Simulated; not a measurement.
# Bi2Rh3S2: further runs on the relaxed cell, part 4 of 4

This session takes Bi2Rh3S2 and sets out to relax it again with other functionals.

DFT PBE, scalar-relativistic, plane waves, PAW. The steps go on from the part before. Steps at another level of theory say so in their titles or inputs.

## (5) The cell under r2SCAN

Contents of input.yaml:

```yaml
crystal:
  lattice:
    - [5.7430456018, -4.2131367597, -0.0459722793]
    - [5.7430456018, 4.2131367597, -0.0459722793]
    - [-5.5227746391, 0.0, 5.9455917527]
  atoms:
    - { symbol: Bi, position: [0.9924926109, 0.9924926109, 0.2443162289] }
    - { symbol: Bi, position: [0.4982024005, 0.4982024005, 0.2472591182] }
    - { symbol: Bi, position: [0.5017975995, 0.5017975995, 0.7527408818] }
    - { symbol: Bi, position: [0.0075073891, 0.0075073891, 0.7556837711] }
    - { symbol: Rh, position: [0.5, 0.0, 0.0] }
    - { symbol: Rh, position: [0.24716118, 0.75283882, 0.0] }
    - { symbol: Rh, position: [0.75283882, 0.24716118, 0.0] }
    - { symbol: Rh, position: [0.0, 0.5, 0.0] }
    - { symbol: Rh, position: [0.2430111243, 0.2430111243, 0.2392657742] }
    - { symbol: Rh, position: [0.7569888757, 0.7569888757, 0.7607342258] }
    - { symbol: S, position: [0.5428097103, 0.0035657347, 0.305372778] }
    - { symbol: S, position: [0.0035657347, 0.5428097103, 0.305372778] }
    - { symbol: S, position: [0.4571902897, 0.9964342653, 0.694627222] }
    - { symbol: S, position: [0.9964342653, 0.4571902897, 0.694627222] }
basis:
  ecutwfc: 500
kpoints:
  mp_grid: { grid: [6, 6, 6] }
hamiltonian:
  xc: r2scan
scf:
  occupations: { method: gaussian, width: 0.1 }
output:
  forces: true
  stress: true
  eigenvalues: true
relax:
  adjacent_minimum: "off"
  f_tol: 0.005
  max_steps: 50
  cell: { stress_tol: 0.05 }
```

The run is started by

```
$ dft run input.yaml --threads 8 --pin off --max-ram 22528MiB --backend cpu --events-out ev --progress --plain --runs-dir out
```

Standard output:

```text
Warning: RAYON_NUM_THREADS=8 ignored (pool sized by the plan → 8); use --threads N
Engine: dft, x86_64-unknown-linux-gnu
Pseudopotentials: kind: paw
Pseudopotential: Bi, paw, valence charge 15, recommended cutoff 500 eV (meta_gga), Bi.paw
Pseudopotential: Rh, paw, valence charge 17, recommended cutoff 500 eV (meta_gga), Rh.paw
Pseudopotential: S, paw, valence charge 6, recommended cutoff 500 eV (meta_gga), S.paw
Functional definition: r2SCAN
  parameter k0 = 0.174
  parameter k1 = 0.065
  parameter a1 = 4.9479
  exchange = r2scan_x(k0 = k0, k1 = k1, a1 = a1)
  correlation = r2scan_c
Crystal: 14 atoms, lattice volume = 285.583 Å³
Basis set: ecut = 500 eV, 7243 PW (Γ), exchange–correlation on 216×216×240 points (64 copies of the dense FFT grid, shifted against one another)
Bands: 112, of which v1, the nominal top of the filled ones, is band 93 counted from 1 (92 counted from 0)
Symmetry: 4 space group operations
Space group: C2/m (ITA 12), of the structure as read, at distance tolerance 6.6e-5 Å
k-points: 68 of 216
Non-local potential: Bi, projectors of the file, l = 0: 2, l = 1: 2, l = 2: 2, l = 3: 2
Non-local potential: Rh, projectors of the file, l = 0: 3, l = 1: 2, l = 2: 2, l = 3: 1
Non-local potential: S, projectors of the file, l = 0: 2, l = 1: 2, l = 2: 2
PAW form: soft (Blöchl's): semilocal exchange-correlation on the pseudo side does not see the compensation charge
PAW frozen core: Bi, regenerated for the run's functional (the file was generated under x = pbe(κ = 0.804, μ = 0.2195149727645171), c = pbe(β = 0.06672455060314922))
PAW frozen core: Rh, regenerated for the run's functional (the file was generated under x = pbe(κ = 0.804, μ = 0.2195149727645171), c = pbe(β = 0.06672455060314922))
PAW frozen core: S, regenerated for the run's functional (the file was generated under x = pbe(κ = 0.804, μ = 0.2195149727645171), c = pbe(β = 0.06672455060314922))
PAW one-centre angular grid: Bi, 590 points (default); XC on 160 Gauss nodes
PAW one-centre angular grid: Rh, 590 points (default); XC on 160 Gauss nodes
PAW one-centre angular grid: S, 302 points (default); XC on 160 Gauss nodes
Initial density: superposition of atomic densities (neutral atoms: chi_scale 0, normalization atom), corrected by the library's trained network
Initial wavefunctions: pseudopotential atomic-orbital guess
Functional: x = r2scan, c = r2scan; τ floored in thin density (d = 2e-4 eV/Å³)
SCF iter   1: F=—  HF=-91764.919083 eV  |F-HF|=—  |Δ(HF+E_count)|=         —  Δρ=1.18e-2  dr2=4.89e-1  dr2_τ=1.53e-1  ethr=1.77e-3  ⟨swp⟩=6.0  Hψ=28026  notcnv=0  defer=99
preconditioner: auto → Kerker (q_TF=auto, 2.540 Å⁻¹)  [metal: Δε(μ)=0.000 eV  Ē_g=13.492 eV  σ=0.100 eV  W_gap=0.00  n_scr=78 (ndim 8)  ℏωp=25.8 eV  f_vac=0.002  D(μ)=8.91/eV (n_scr^D=64)]
SCF iter   2: F=—  HF=-91764.970857 eV  |F-HF|=—  |Δ(HF+E_count)|=   5.18e-2  Δρ=6.34e-3  dr2=6.25e-2  dr2_τ=1.67e-2  ethr=2.63e-4  ⟨swp⟩=2.5  Hψ=10994  notcnv=0  defer=717
SCF iter   3: F=—  HF=-91764.971851 eV  |F-HF|=—  |Δ(HF+E_count)|=   9.94e-4  Δρ=3.41e-3  dr2=2.92e-2  dr2_τ=1.99e-3  ethr=3.36e-5  ⟨swp⟩=2.0  Hψ=9347  notcnv=0  defer=717
SCF iter   4: F=—  HF=-91764.972240 eV  |F-HF|=—  |Δ(HF+E_count)|=   3.89e-4  Δρ=1.61e-3  dr2=1.08e-2  dr2_τ=1.12e-3  ethr=1.57e-5  ⟨swp⟩=2.0  Hψ=9580  notcnv=0  defer=717
SCF iter   5: F=—  HF=-91764.971725 eV  |F-HF|=—  |Δ(HF+E_count)|=   5.14e-4  Δρ=5.45e-4  dr2=1.14e-3  dr2_τ=2.79e-5  ethr=5.83e-6  ⟨swp⟩=2.0  Hψ=8642  notcnv=0  defer=717
SCF iter   6: F=—  HF=-91764.971893 eV  |F-HF|=—  |Δ(HF+E_count)|=   1.67e-4  Δρ=1.88e-4  dr2=2.56e-4  dr2_τ=7.19e-6  ethr=6.12e-7  ⟨swp⟩=2.0  Hψ=9856  notcnv=0  defer=717
SCF iter   7: F=—  HF=-91764.971883 eV  |F-HF|=—  |Δ(HF+E_count)|=   1.02e-5  Δρ=1.42e-4  dr2=9.82e-5  dr2_τ=6.44e-6  ethr=1.38e-7  ⟨swp⟩=2.0  Hψ=9904  notcnv=0  defer=717
SCF iter   8: F=—  HF=-91764.971686 eV  |F-HF|=—  |Δ(HF+E_count)|=   1.96e-4  Δρ=9.49e-5  dr2=4.02e-5  dr2_τ=3.08e-6  ethr=5.28e-8  ⟨swp⟩=2.0  Hψ=8912  notcnv=0  defer=724
SCF iter   9: F=—  HF=-91764.971684 eV  |F-HF|=—  |Δ(HF+E_count)|=   1.92e-6  Δρ=3.00e-5  dr2=4.07e-6  dr2_τ=5.03e-8  ethr=2.16e-8  ⟨swp⟩=1.4  Hψ=7032  notcnv=0  defer=724
SCF iter  10: F=—  HF=-91764.971685 eV  |F-HF|=—  |Δ(HF+E_count)|=   3.45e-7  Δρ=6.33e-6  dr2=1.83e-7  dr2_τ=4.71e-9  ethr=2.19e-9  ⟨swp⟩=2.0  Hψ=9481  notcnv=0  defer=724
SCF iter  11: F=-91764.971685 eV  HF=-91764.971685 eV  |F-HF|=9.75e-10  |Δ(HF+E_count)|=   3.05e-8  Δρ=1.73e-6  dr2=1.66e-8  dr2_τ=2.37e-10  ethr=5.38e-11  ⟨swp⟩=11.5  Hψ=35318  notcnv=0
SCF 1 converged in 11 iterations: F = -91764.971685 eV  dr2 = 1.66e-8
relax step   1: F+E_penalty+E_count = -91764.97168470 eV  Δ(F+E_penalty+E_count) = +0.000e0 eV  max|allowed force component| = 3.272e-1 eV/Å  Δτ_max = 0.0000 Å  P = -2.445 GPa  Ω = 285.583 Å³  (11 SCF iters, dr2 threshold 1.00e-7 eV, accepted)
[... from here on, the SCF cycles and remarks between the steps are left out ...]
relax step   2: F+E_penalty+E_count = -91764.92385686 eV  Δ(F+E_penalty+E_count) = +4.783e-2 eV  max|allowed force component| = 6.026e-1 eV/Å  Δτ_max = 0.0855 Å  P = +3.393 GPa  Ω = 272.299 Å³  energy of the carried Pulay correction = +2.946e-3 eV  (10 SCF iters, dr2 threshold 1.40e-6 eV, rejected (line search))
relax step   3: F+E_penalty+E_count = -91765.02690389 eV  Δ(F+E_penalty+E_count) = -5.522e-2 eV  max|allowed force component| = 7.989e-2 eV/Å  Δτ_max = 0.0404 Å  P = -0.226 GPa  Ω = 280.392 Å³  energy of the carried Pulay correction = +1.135e-3 eV  (14 SCF iters, accepted)
relax step   4: F+E_penalty+E_count = -91765.02839683 eV  Δ(F+E_penalty+E_count) = -1.493e-3 eV  max|allowed force component| = 6.411e-2 eV/Å  Δτ_max = 0.0206 Å  P = +0.034 GPa  Ω = 280.385 Å³  energy of the carried Pulay correction = +1.136e-3 eV  (9 SCF iters, dr2 threshold 3.99e-7 eV, accepted)
relax step   5: F+E_penalty+E_count = -91765.03151880 eV  Δ(F+E_penalty+E_count) = -3.122e-3 eV  max|allowed force component| = 5.157e-2 eV/Å  Δτ_max = 0.0152 Å  P = +0.138 GPa  Ω = 279.919 Å³  energy of the carried Pulay correction = +1.239e-3 eV  (9 SCF iters, dr2 threshold 2.57e-7 eV, accepted)
relax step   6: F+E_penalty+E_count = -91765.03462607 eV  Δ(F+E_penalty+E_count) = -3.107e-3 eV  max|allowed force component| = 1.570e-1 eV/Å  Δτ_max = 0.0641 Å  P = +0.098 GPa  Ω = 280.440 Å³  energy of the carried Pulay correction = +1.124e-3 eV  (11 SCF iters, dr2 threshold 1.66e-7 eV, accepted)
relax step   7: F+E_penalty+E_count = -91765.04089097 eV  Δ(F+E_penalty+E_count) = -6.265e-3 eV  max|allowed force component| = 8.007e-2 eV/Å  Δτ_max = 0.0292 Å  P = -0.092 GPa  Ω = 281.391 Å³  energy of the carried Pulay correction = +9.149e-4 eV  (9 SCF iters, dr2 threshold 1.40e-6 eV, accepted)
relax step   8: F+E_penalty+E_count = -91765.05090929 eV  Δ(F+E_penalty+E_count) = -1.002e-2 eV  max|allowed force component| = 1.212e-1 eV/Å  Δτ_max = 0.0582 Å  P = -0.056 GPa  Ω = 281.489 Å³  energy of the carried Pulay correction = +8.932e-4 eV  (11 SCF iters, dr2 threshold 4.01e-7 eV, accepted)
relax step   9: F+E_penalty+E_count = -91765.06110996 eV  Δ(F+E_penalty+E_count) = -1.020e-2 eV  max|allowed force component| = 1.203e-1 eV/Å  Δτ_max = 0.0517 Å  P = -0.105 GPa  Ω = 281.731 Å³  energy of the carried Pulay correction = +8.401e-4 eV  (11 SCF iters, dr2 threshold 9.19e-7 eV, accepted)
relax step  10: F+E_penalty+E_count = -91765.01555709 eV  Δ(F+E_penalty+E_count) = +4.555e-2 eV  max|allowed force component| = 4.694e-1 eV/Å  Δτ_max = 0.1112 Å  P = -0.492 GPa  Ω = 280.816 Å³  energy of the carried Pulay correction = +1.041e-3 eV  (10 SCF iters, dr2 threshold 9.05e-7 eV, rejected (line search))
relax step  11: F+E_penalty+E_count = -91765.06786184 eV  Δ(F+E_penalty+E_count) = -6.752e-3 eV  max|allowed force component| = 4.579e-2 eV/Å  Δτ_max = 0.0237 Å  P = -0.114 GPa  Ω = 281.579 Å³  energy of the carried Pulay correction = +8.734e-4 eV  (17 SCF iters, accepted)
relax step  12: F+E_penalty+E_count = -91765.06982720 eV  Δ(F+E_penalty+E_count) = -1.965e-3 eV  max|allowed force component| = 3.397e-2 eV/Å  Δτ_max = 0.0245 Å  P = +0.187 GPa  Ω = 280.704 Å³  energy of the carried Pulay correction = +1.066e-3 eV  (10 SCF iters, dr2 threshold 1.31e-7 eV, accepted)
relax step  13: F+E_penalty+E_count = -91765.07039868 eV  Δ(F+E_penalty+E_count) = -5.715e-4 eV  max|allowed force component| = 6.119e-3 eV/Å  Δτ_max = 0.0071 Å  P = -0.015 GPa  Ω = 281.078 Å³  energy of the carried Pulay correction = +9.836e-4 eV  (9 SCF iters, dr2 threshold 1.78e-7 eV, accepted)
relax step  14: F+E_penalty+E_count = -91765.07040705 eV  Δ(F+E_penalty+E_count) = -8.368e-6 eV  max|allowed force component| = 3.972e-3 eV/Å  Δτ_max = 0.0022 Å  P = -0.005 GPa  Ω = 281.100 Å³  energy of the carried Pulay correction = +9.788e-4 eV  (10 SCF iters, dr2 threshold 2.34e-9 eV, accepted)
relax step  15: F+E_penalty+E_count = -91765.06945736 eV  Δ(F+E_penalty+E_count) = +9.497e-4 eV  max|allowed force component| = 3.945e-3 eV/Å  Δτ_max = 0.0000 Å  P = -0.007 GPa  Ω = 281.100 Å³  stress off target by 1.59e-2 GPa  SCF on the basis re-selected at this cell (its energy is not comparable with the rows above)  (6 SCF iters)
basis re-selected at this cell: Δ(F+E_penalty+E_count) = +9.497e-4 eV, ΔP = -0.003 GPa vs the last step (what re-selecting the basis moved, of the pressure what is left beyond the Pulay correction that the steps carried, after the strain that the cell walked since its last selection, with what the two solves' SCF thresholds leave and, on support functions, any second-order correction that the steps lacked; it is no measure of the basis error at this ecutwfc). This SCF's stress stands 1.59e-2 GPa from its target on what of the cell is left free (relax.cell.stress_tol is 5.00e-2 GPa) and its largest allowed force component is 3.94e-3 eV/Å (relax.f_tol is 5.00e-3 eV/Å): within both
SCF converged after 6 iterations
Free energy (F): -91765.069457 eV
Harris-Foulkes:  -91765.069457 eV  (|F-HF|=1.31e-10)
Internal energy: -91765.045714 eV  (E = F + TS)
E sigma→0 (E₀):  -91765.057586 eV
Entropy (-TS):   -0.023744 eV (-1.696 meV/atom)
Fermi energy:    13.410222 eV
--- Per-component energies (eV) ---
  E_band       = -1610.917831
  E_kinetic    = 5087.842379
  E_local      = -22282.799089  (includes V_loc(G=0)·N_el)
  E_nonlocal   = 4507.056882
  E_hartree    = 8324.069932
  E_xc         = -2231.577068
  E_vxc        = -2890.301673  (∫ρ·V_xc dr)
  E_paw        = -66829.758590  (= ΣΔE_a)
  E_vpaw       = -2869.915716  (= ΣTr[D̂ρ^β])
  E_aug_tail   = 0.002714  (compensation charges beyond the density's cutoff)
  E_vtau       = 189.056393  (kinetic-family band-sum trace: ∫τ·v_τ [+ j·A + Jᵃ·Aᵃ] dr)
  E_ewald      = -18340.726237
  E_core_change = 0.843365  (= ΣΔE_core)
  E_smearing   = -0.023744  (= −TS)
  E_closure    = -0.000000  (closes the sum)
  Σ components = -91765.069457   (vs F -91765.069457, Δ=0.00e0)
--- Forces (eV/Å), atoms counted from 1 ---
  atom   1  Bi     0.00182222    -0.00000000     0.00103187
  atom   2  Bi     0.00123852    -0.00000000     0.00394471
  atom   3  Bi    -0.00123852     0.00000000    -0.00394471
  atom   4  Bi    -0.00182222     0.00000000    -0.00103187
  atom   5  Rh     0.00000000     0.00000000     0.00000000
  atom   6  Rh     0.00000000     0.00363157     0.00000000
  atom   7  Rh    -0.00000000    -0.00363157     0.00000000
  atom   8  Rh     0.00000000     0.00000000    -0.00000000
  atom   9  Rh     0.00278713     0.00000000    -0.00240958
  atom  10  Rh    -0.00278713    -0.00000000     0.00240958
  atom  11  S     -0.00172040     0.00064895     0.00276777
  atom  12  S     -0.00172040    -0.00064895     0.00276777
  atom  13  S      0.00172040    -0.00064895    -0.00276777
  atom  14  S      0.00172040     0.00064895    -0.00276777
  max |Σ_I F_I| component: 8.67e-19 eV/Å
--- Stress (GPa, compression-positive) ---
       -0.006607      -0.000000      -0.001396
       -0.000000      -0.015874      -0.000000
       -0.001397      -0.000000       0.000055
  P = ⅓ Tr σ = -0.0075 GPa (-0.075 kbar)
--- Band table (eV; the first three rows and the last of 68) ---
  k-point 0: bands = ["-67.3261", "-67.3244", "-67.2340", "-67.2329", "-67.0637", "-67.0633", "-34.7840", "-34.7679", "-34.6340", "-34.5983", "-34.4430", "-34.4124", "-34.4018", "-34.3863", "-34.3240", "-34.3125", "-34.2965", "-34.2849", "-34.1861", "-34.1504", "-34.1390", "-34.1301", "-34.0396", "-34.0382", "-10.4048", "-10.3868", "-10.3854", "-10.3796", "-10.3759", "-10.3677", "-10.3637", "-10.3606", "-10.3550", "-10.3542", "-10.3510", "-10.3498", "-10.3469", "-10.3447", "-10.3446", "-10.3427", "-10.3412", "-10.3354", "-10.3243", "-10.2961", "-1.6905", "-0.6213", "-0.4864", "-0.4680", "1.5438", "2.0900", "2.1650", "2.3326", "6.6368", "6.7959", "6.8556", "6.8981", "6.9048", "7.1396", "8.4504", "8.8912", "8.9219", "9.2804", "9.3910", "9.4164", "9.4310", "9.4314", "9.6376", "9.6509", "9.6962", "9.7051", "9.7234", "10.0538", "10.1027", "10.2760", "10.4457", "10.9412", "10.9621", "10.9792", "11.0307", "11.0331", "11.4747", "11.7209", "11.7292", "11.9824", "12.0567", "12.0842", "12.1612", "12.2536", "12.2698", "12.3395", "12.7795", "13.0246", "13.8126", "14.2785", "14.5571", "14.7126", "14.9572", "15.2983", "15.8654", "16.0288", "16.0602", "16.4584", "16.4800", "17.0822", "17.1996", "17.3794", "17.7574", "17.9104", "18.2525", "18.4179", "18.5565", "18.8685"]
[... 3 lines left out ...]
--- Relaxed structure (14 steps of the walk, 12 accepted, 1 SCFs on fresh bases) ---
  F+E_penalty+E_count = -91765.06945736 eV   max|allowed force component| = 3.945e-3 eV/Å   (the final SCF, on the basis selected at the relaxed cell)
  cell:  # Å, volume = 281.0997 Å³
    - [5.678260876793599, -4.218631857952025, -0.005035058111601272]
    - [5.678260876793599, 4.218631857952025, -0.005035058111601272]
    - [-5.418681395658999, -1.0040916053337155e-17, 5.872173660904869]
  atoms:
    - { symbol: Bi, position: [0.9874640042332532, 0.9874640042332532, 0.22380990418204946] }
    - { symbol: Bi, position: [0.5036604970464318, 0.5036604970464318, 0.25175296111711076] }
    - { symbol: Bi, position: [0.49633950295356855, 0.49633950295356855, 0.7482470388828895] }
    - { symbol: Bi, position: [0.012535995766746966, 0.012535995766746966, 0.7761900958179508] }
    - { symbol: Rh, position: [0.5, 2.8975303059675106e-17, -5.421010862427522e-20] }
    - { symbol: Rh, position: [0.2727819285376235, 0.7272180714623767, 1.1926223897340549e-18] }
    - { symbol: Rh, position: [0.7272180714623767, 0.2727819285376235, 1.1926223897340549e-18] }
    - { symbol: Rh, position: [2.8975303059675106e-17, 0.5, -5.421010862427522e-20] }
    - { symbol: Rh, position: [0.2660000439962877, 0.2660000439962877, 0.25278887557547336] }
    - { symbol: Rh, position: [0.7339999560037123, 0.7339999560037123, 0.7472111244245269] }
    - { symbol: S, position: [0.5430657359754817, 0.0048018450699585935, 0.30813452719869655] }
    - { symbol: S, position: [0.0048018450699585935, 0.5430657359754817, 0.30813452719869655] }
    - { symbol: S, position: [0.45693426402451875, 0.9951981549300417, 0.6918654728013037] }
    - { symbol: S, position: [0.9951981549300417, 0.45693426402451875, 0.6918654728013037] }
```

It took 9.9 min on 8 threads of Intel Xeon at 2.70GHz, shared host; peak memory 3.7 GiB.

Relaxation path:

| step | energy from step 1 (eV/cell) | largest force component (eV/Å) | pressure (GPa) | volume (Å³) |
| --- | --- | --- | --- | --- |
| 1 | 0.0000 | 0.3272 | -2.45 | 285.58 |
| 2 | 0.0478 | 0.6026 | 3.39 | 272.30 |
| 3 | -0.0552 | 0.0799 | -0.23 | 280.39 |
| 4 | -0.0567 | 0.0641 | 0.03 | 280.38 |
| 5 | -0.0598 | 0.0516 | 0.14 | 279.92 |
| 6 | -0.0629 | 0.1570 | 0.10 | 280.44 |
| 7 | -0.0692 | 0.0801 | -0.09 | 281.39 |
| 8 | -0.0792 | 0.1212 | -0.06 | 281.49 |
| 9 | -0.0894 | 0.1203 | -0.11 | 281.73 |
| 10 | -0.0439 | 0.4694 | -0.49 | 280.82 |
| 11 | -0.0962 | 0.0458 | -0.11 | 281.58 |
| 12 | -0.0981 | 0.0340 | 0.19 | 280.70 |
| 13 | -0.0987 | 0.0061 | -0.01 | 281.08 |
| 14 | -0.0987 | 0.0040 | 0.00 | 281.10 |
| 15 | -0.0978 | 0.0039 | -0.01 | 281.10 |

Step 1 is the start. Step 15 repeats the geometry before it on a plane-wave basis chosen anew for that cell, so its energy need not be comparable with the rows above. Steps 2, 10 were tried and not accepted.

Lengths and angles in the start's conventional setting:

|  | before | after | change |
| --- | --- | --- | --- |
| a (Å) | 11.486 | 11.357 | -1.1 % |
| b (Å) | 8.426 | 8.437 | +0.1 % |
| c (Å) | 8.115 | 7.990 | -1.5 % |
| β (°) | 133.35 | 132.75 | -0.4 % |
| volume (Å³/atom) | 20.40 | 20.08 | -1.6 % |
| shortest distance (Å) | 2.305 | 2.292 | -0.6 % |
| space group (0.01 Å) | C2/m | C2/m | same |

The run keeps the 4 symmetry operations of the start, so it could not have lowered the symmetry.

## (6) Relaxed cells side by side

Lengths are those of the vectors of the cell that was run.

| functional | a (Å) | b (Å) | c (Å) | volume (Å³/atom) | against the listed cell | gap on the mesh (eV) |
| --- | --- | --- | --- | --- | --- | --- |
| PBE | 7.123 | 7.123 | 8.115 | 20.40 | +1.6 % | 0.00 |
| PBEsol | 7.007 | 7.007 | 7.911 | 19.27 | -4.0 % | 0.00 |
| PBE+D3(BJ) | 7.021 | 7.021 | 7.928 | 19.28 | -4.0 % | 0.00 |
| LDA | 6.955 | 6.955 | 7.830 | 18.79 | -6.4 % | 0.00 |
| r2SCAN | 7.074 | 7.074 | 7.990 | 20.08 | +0.0 % | 0.00 |

## (7) Reading

The summary covers parts 1 to 4.

The volumes rise in the order LDA, PBEsol, PBE+D3(BJ), r2SCAN, PBE, over 8.5 %. Spin-orbit coupling is left out for Bi.
